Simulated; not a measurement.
Molecular dynamics of Al2O3

Input file:

```yaml
crystal:
  lattice:
    - [-2.493606, -1.439684, 9.075296]
    - [2.493606, -1.439684, 9.075296]
    - [0.0, 2.879368, 9.075296]
  atoms:
    - { symbol: Al, position: [0.12588187, 0.18361353, 0.21907685] }
    - { symbol: Al, position: [-0.01905878, 0.04262602, 0.17728625] }
    - { symbol: Al, position: [0.33495819, 0.34968956, 0.26244904] }
    - { symbol: Al, position: [0.37609328, 0.39796971, 0.49595581] }
    - { symbol: O, position: [0.34866714, 0.89622354, 0.58795274] }
    - { symbol: O, position: [0.60758601, 0.28411698, 0.94085848] }
    - { symbol: O, position: [0.96473656, 0.6700057, 0.23418703] }
    - { symbol: O, position: [0.18277278, 0.57866324, 0.82150858] }
    - { symbol: O, position: [0.87133966, 0.19145953, 0.55591599] }
    - { symbol: O, position: [0.59989854, 0.82178381, 0.15894107] }
    - { symbol: Al, position: [0.64693185, 0.69715847, 0.66313402] }
    - { symbol: Al, position: [0.53792301, 0.51237727, 0.65082879] }
    - { symbol: Al, position: [0.76733144, 0.78800672, 0.88100496] }
    - { symbol: Al, position: [0.93338311, 0.91753403, 0.89650278] }
    - { symbol: O, position: [0.7929221, 0.38891051, 0.14326176] }
    - { symbol: O, position: [0.07348458, 0.76709922, 0.51471071] }
    - { symbol: O, position: [0.37537239, 0.11732644, 0.87938997] }
    - { symbol: O, position: [0.64878977, 0.04936128, 0.37949464] }
    - { symbol: O, position: [0.31248821, 0.68278653, 0.14300994] }
    - { symbol: O, position: [0.1205723, 0.30211872, 0.68184138] }
basis:
  ecutwfc: 420.0
kpoints:
  mp_grid: { grid: [3, 3, 3] }
hamiltonian:
  xc: pbe
  pseudopotentials: { kind: paw, paw: { folder: soft_1 } }
scf:
  occupations: { method: fermi_dirac, width: 0.3 }
  lower_state_search: "off"
md:
  timestep: 0.75
  n_steps: 329
  ensemble: nvt_langevin
  temperature: 2800.0
  initial_velocities: maxwell_boltzmann
  seed: 78284
  friction: 0.02
  temperature_schedule:
    - { n_steps: 247, end_temperature: 300.0 }
    - { n_steps: 82, end_temperature: 300.0 }
```

Command:

```bash
$ dft run input.yaml --threads 2 --pin off --max-ram 5120MiB --backend cpu --events-out ev --progress --plain --runs-dir out
```

It goes on from the last frame of an earlier run, with new velocities.

Output, in part (step lines):

```
md step     0: t =     0.00 fs  T =  2660.0 K (target 2800.0 K)  F+E_penalty+E_count = -11131.22534541 eV  E_kin = 6.876632 eV  (9 SCF iters)
md step     1: t =     0.75 fs  T =  2515.4 K (target 2794.9 K)  F+E_penalty+E_count = -11131.08248987 eV  E_kin = 6.502863 eV  (6 SCF iters)
md step     2: t =     1.50 fs  T =  2290.8 K (target 2784.8 K)  F+E_penalty+E_count = -11130.92816612 eV  E_kin = 5.922060 eV  (6 SCF iters)
md step     3: t =     2.25 fs  T =  2571.4 K (target 2774.7 K)  F+E_penalty+E_count = -11130.75815640 eV  E_kin = 6.647490 eV  (6 SCF iters)
md step     4: t =     3.00 fs  T =  2340.4 K (target 2764.6 K)  F+E_penalty+E_count = -11130.58684282 eV  E_kin = 6.050307 eV  (6 SCF iters)
md step     5: t =     3.75 fs  T =  2474.0 K (target 2754.5 K)  F+E_penalty+E_count = -11130.45280671 eV  E_kin = 6.395883 eV  (5 SCF iters)
md step     6: t =     4.50 fs  T =  2524.0 K (target 2744.3 K)  F+E_penalty+E_count = -11130.34249363 eV  E_kin = 6.525011 eV  (5 SCF iters)
md step     7: t =     5.25 fs  T =  2608.9 K (target 2734.2 K)  F+E_penalty+E_count = -11130.24891181 eV  E_kin = 6.744595 eV  (5 SCF iters)
[... lines left out ...]
md step   328: t =   246.00 fs  T =   570.9 K (target 300.0 K)  F+E_penalty+E_count = -11136.23873029 eV  E_kin = 1.475931 eV  (4 SCF iters)
md step   329: t =   246.75 fs  T =   556.6 K (target 300.0 K)  F+E_penalty+E_count = -11136.23531732 eV  E_kin = 1.439014 eV  (6 SCF iters)
```

The steps, from the saved trajectory:

| time (fs) | T (K) | potential energy less start (eV) |
| --- | --- | --- |
| 0 | 2660 | 0.000 |
| 8.25 | 2569 | 1.338 |
| 16.5 | 3203 | -0.040 |
| 24.75 | 3067 | 0.584 |
| 33 | 1807 | 2.903 |
| 41.25 | 2786 | 0.506 |
| 49.5 | 2985 | 0.500 |
| 57.75 | 3275 | -0.532 |
| 66 | 2934 | -0.264 |
| 74.25 | 2735 | 0.086 |
| 82.5 | 2219 | 0.779 |
| 90.75 | 1980 | 1.186 |
| 99 | 2183 | 0.640 |
| 107.25 | 2202 | 0.099 |
| 115.5 | 2112 | -0.908 |
| 123.75 | 2148 | -1.786 |
| 132 | 2048 | -2.268 |
| 140.25 | 2031 | -2.990 |
| 148.5 | 1488 | -2.484 |
| 156.75 | 1490 | -2.660 |
| 165 | 1654 | -3.765 |
| 173.25 | 1315 | -3.892 |
| 181.5 | 1254 | -4.176 |
| 189.75 | 929 | -4.089 |
| 198 | 792 | -4.050 |
| 206.25 | 726 | -4.272 |
| 214.5 | 712 | -4.688 |
| 222.75 | 791 | -5.037 |
| 231 | 698 | -5.134 |
| 239.25 | 574 | -5.011 |

The run went to its last step. The schedule's set-point averaged 509 K over the second half and the system 1184 K, so it lags behind the ramp. A run of 0.25 ps of so small a system gives no equilibrium averages.

Mean squared displacements from the first frame to the last, about the centre of mass: Al 0.09 Å², O 0.12 Å².

Last frame:

```xyz
20
Lattice="-2.4936 -1.4397 9.0753 2.4936 -1.4397 9.0753 0.0000 2.8794 9.0753" Properties=species:S:1:pos:R:3
Al -0.266 0.397 4.788
Al -0.185 0.502 1.906
Al -0.344 0.541 8.680
Al -0.002 0.620 11.659
O 1.209 0.522 16.884
O -1.121 1.863 17.042
O -1.079 -0.943 16.811
O 0.708 1.876 14.624
O -2.029 0.660 14.673
O 0.566 -1.088 14.648
Al -0.251 0.511 18.457
Al -0.191 0.365 15.486
Al -0.301 0.503 22.413
Al -0.290 0.482 25.091
O -1.243 -0.978 12.564
O 1.652 0.237 12.378
O -1.071 1.950 12.445
O -1.815 0.592 9.988
O 0.556 -0.779 10.110
O 0.554 1.862 10.317
```

The run took 34 min on 2 threads of Arm Neoverse V1, with other jobs on the host, peak memory 0.61 GiB.
